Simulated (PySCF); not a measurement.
**HBr (hydrogen bromide): wB97X/cc-pVTZ**

What is the vertical ionisation energy of HBr (hydrogen bromide) at wB97X/cc-pVTZ? The job is set up through a Python script.

The calculation is run with PySCF 2.14.0.

4 further runs of the same task are left out: 4 set aside as unsound or not needed. Runs told in other sessions of the task aren't counted.

**1. The system as given**

The species is HBr (2 atoms), meant as a singlet with charge 0. SMILES: `Br`. The shape is that of a GFN2-xTB optimisation.

Bond lengths: Br1–H2 1.401 Å.

**2. A single-point energy at wB97X/cc-pVTZ**

File run.py:

```python
from pyscf import gto, dft

molecule = gto.Mole()
molecule.atom = '''
Br    -1.124198     0.406197    -0.568505
H      1.124198    -0.406197     0.568505
'''
molecule.charge = 0
molecule.basis = 'cc-pvtz'
molecule.unit = 'bohr'
molecule.max_memory = 1860
molecule.verbose = 3
molecule.build()

myscf = dft.RKS(molecule)
myscf.xc = 'wb97x'
myscf.conv_tol = 1e-10
myscf.grids.level = 5
myscf.kernel()
if not myscf.converged:
    myscf = myscf.newton().run(myscf.mo_coeff, myscf.mo_occ)

etot = myscf.e_tot
print('E(%s) = %.9f' % ('WB97X', etot))
```

The run is started by

```
$ OMP_NUM_THREADS=1 python run.py
```

The log of the run:

```text
converged SCF energy = -2574.83300985548
E(WB97X) = -2574.833009855
```

Run time: 4.2 s. Hardware: 1 thread of AMD EPYC 9R45 (Zen 5), shared host; peak memory 0.27 GiB.

**3. The doublet cation**

File start.xyz:

```xyz
2

Br    -0.594900     0.214950    -0.300840
H      0.594900    -0.214950     0.300840
```

File job.py:

```python
from pyscf import gto, dft

mol = gto.Mole()
mol.atom = 'start.xyz'
mol.max_memory = 1860
mol.basis = 'cc-pvtz'
mol.verbose = 4
mol.spin = 1
mol.charge = 1
mol.build()

calc0 = dft.UKS(mol, xc='wb97x')
calc0.conv_tol = 1e-10
calc0.grids.level = 5
calc0.kernel()
if not calc0.converged:
    calc0 = calc0.newton().run(calc0.mo_coeff, calc0.mo_occ)

etot = calc0.e_tot
print('E(%s) = %.9f' % ('WB97X', etot))
```

The run is started by

```
$ OMP_NUM_THREADS=1 python job.py
```

The log of the run:

```text
PySCF version 2.14.0

[INPUT] num. atoms = 2
[INPUT] num. electrons = 35
[INPUT] charge = 1
[INPUT] spin (= nelec alpha-beta = 2S) = 1
[INPUT] symmetry False subgroup None
[INPUT] Mole.unit = angstrom
[INPUT] Symbol           X                Y                Z      unit          X                Y                Z       unit  Magmom
[INPUT]  1 Br    -0.594900000000   0.214950000000  -0.300840000000 AA   -1.124198071504   0.406196630475  -0.568505207314 Bohr   0.0
[INPUT]  2 H      0.594900000000  -0.214950000000   0.300840000000 AA    1.124198071504  -0.406196630475   0.568505207314 Bohr   0.0

nuclear repulsion = 13.2211464727622
number of shells = 16
number of NR pGTOs = 127
number of NR cGTOs = 57
basis = cc-pvtz
ecp = {}

******** <class 'pyscf.dft.uks.UKS'> ********
method = UKS
initial guess = minao
damping factor = 0
level_shift factor = 0
DIIS = <class 'pyscf.scf.diis.CDIIS'>
diis_start_cycle = 1
diis_space = 8
diis_damp = 0
SCF conv_tol = 1e-10
SCF conv_tol_grad = None
SCF max_cycles = 50
direct_scf = True
direct_scf_tol = 1e-13
number electrons alpha = 18  beta = 17
XC library pyscf.dft.libxc version 7.0.0
    S. Lehtola, C. Steigemann, M. J.T. Oliveira, and M. A.L. Marques.,  SoftwareX 7, 1–5 (2018)
XC functionals = wb97x
radial grids:
    Treutler-Ahlrichs [JCP 102, 346 (1995); DOI:10.1063/1.469408] (M4) radial grids

becke partition: Becke, JCP 88, 2547 (1988); DOI:10.1063/1.454033
pruning grids: <function nwchem_prune>
grids dens level: 5
symmetrized grids: False
atomic radii adjust function: <function treutler_atomic_radii_adjust>
small_rho_cutoff = 0
Set gradient conv threshold to 1e-05
tot grids = 68280
init E= -2573.72358744091
[... the frontier-level lines of each cycle are left out ...]



cycle= 1 E= -2574.35339033675  delta_E= -0.63  |g|= 0.303  |ddm|= 0.86
cycle= 2 E= -2574.39576494728  delta_E= -0.0424  |g|= 0.18  |ddm|= 0.331
cycle= 3 E= -2574.40199634138  delta_E= -0.00623  |g|= 0.0192  |ddm|= 0.107
cycle= 4 E= -2574.40223361597  delta_E= -0.000237  |g|= 0.00467  |ddm|= 0.033
cycle= 5 E= -2574.40225212044  delta_E= -1.85e-05  |g|= 0.00126  |ddm|= 0.00805
cycle= 6 E= -2574.40225327377  delta_E= -1.15e-06  |g|= 0.000317  |ddm|= 0.00135
cycle= 7 E= -2574.40225338843  delta_E= -1.15e-07  |g|= 8.6e-05  |ddm|= 0.000445
cycle= 8 E= -2574.40225340096  delta_E= -1.25e-08  |g|= 2.62e-05  |ddm|= 0.000157
cycle= 9 E= -2574.40225340259  delta_E= -1.63e-09  |g|= 4.91e-06  |ddm|= 6.76e-05
cycle= 10 E= -2574.40225340266  delta_E= -6.87e-11  |g|= 9.28e-07  |ddm|= 1.36e-05
Extra cycle  E= -2574.40225340265  delta_E= 1.14e-11  |g|= 4.26e-07  |ddm|= 1.29e-06
converged SCF energy = -2574.40225340265  <S^2> = 0.7527415  2S+1 = 2.0027396
E(WB97X) = -2574.402253403
```

Run time: 5.1 s. Hardware: 1 thread of AMD EPYC 9R45 (Zen 5), shared host; peak memory 0.28 GiB.

**4. Results**

At wB97X/cc-pVTZ:

| quantity | value |
| --- | --- |
| singlet HBr: total energy | -2574.83301 Eh |
| singlet HBr: dipole moment | 0.95 D |
| singlet HBr: HOMO energy | -11.18 eV |
| singlet HBr: LUMO energy | 2.13 eV |
| singlet HBr: HOMO–LUMO gap | 13.31 eV |
| doublet cation: total energy | -2574.40225 Eh |
| doublet cation: HOMO energy (highest over α and β) | -20.09 eV |
| doublet cation: LUMO energy (lowest over α and β) | -12.51 eV |
| doublet cation: ⟨S²⟩ | 0.753 |
| vertical ionisation energy (to the doublet cation) | 11.721 eV |

What this shows: Removing an electron at fixed nuclei costs 11.72 eV (1131 kJ/mol). The negative HOMO energy of the first species, 11.18 eV, lies 0.54 eV below that difference.
